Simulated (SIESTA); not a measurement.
CoMo:

```
CELL_PARAMETERS angstrom
2.69493 0.00000 0.00000
-1.34746 2.33388 0.00000
0.00000 0.00000 4.18362
ATOMIC_POSITIONS crystal
Mo 0.33333 0.66667 0.00000
Co 0.66667 0.33333 0.50000
```

The cell comes from a database or a generator and needn't be the stable form of this composition.

* Program: SIESTA 5.4.2
* Task: single point
* Functional: PBE
* Potentials or basis: PseudoDojo 0.4 standard (PBE files)
* Basis: DZP (energy shift 0.003 Ry; two zetas on semicore shells)
* Grid cutoff: 800 Ry
* Energy shift: 0.003 Ry
* k mesh: 11 × 11 × 7
* Occupations: fermi-dirac, width 0.05 eV
* Spin: collinear spin, ferromagnetic start
* Starting moments: [1.0, 2.0] μB

On this cell: pressure 4.1 GPa; largest force under 0.003 eV/Å; net moment 0.57 μB per cell; site moments Mo -0.11; Co +0.68 μB; band gap on the k mesh none (metal or under the smearing width).

The same run follows on a disturbed copy (atoms moved at random, drawn with an rms of 0.05 Å):

```xyz
2
Lattice="2.6949 0.0000 0.0000 -1.3475 2.3339 0.0000 0.0000 0.0000 4.1836" Properties=species:S:1:pos:R:3 pbc="T T T"
Mo   -0.0016    1.5816   -0.0160
Co    1.3006    0.7731    2.0747
```

**Question.** What changes?

**Answer.** The energy (extrapolated to zero smearing) moves by +2.9 meV/atom; pressure 4.1 GPa; largest force 0.203 eV/Å; net moment 0.58 μB per cell; site moments Mo -0.11; Co +0.68 μB; band gap on the k mesh none (metal or under the smearing width).

Forces in eV/Å, atoms in the order of the input:
```
Mo  -0.168 -0.114 -0.011
Co   0.168  0.114  0.009
```

Stress tensor (GPa, compression positive):
```
 3.03 -0.96  0.02
-0.96  4.29  0.00
 0.02  0.00  5.12
```

Caveats: short orbitals over semicore shells can move pressures by several GPa; the basis of atomic orbitals isn't converged, which shifts pressures, moduli and gaps.

Timing: two timed runs behind this (PBE single point; inputs of 2 atoms) took 2.7 min of wall time each, on one thread of Intel Xeon 6975P-C (Granite Rapids). Launch command: `siesta CoMo.fdf > CoMo.out 2>&1`. The hosts were shared with other jobs.
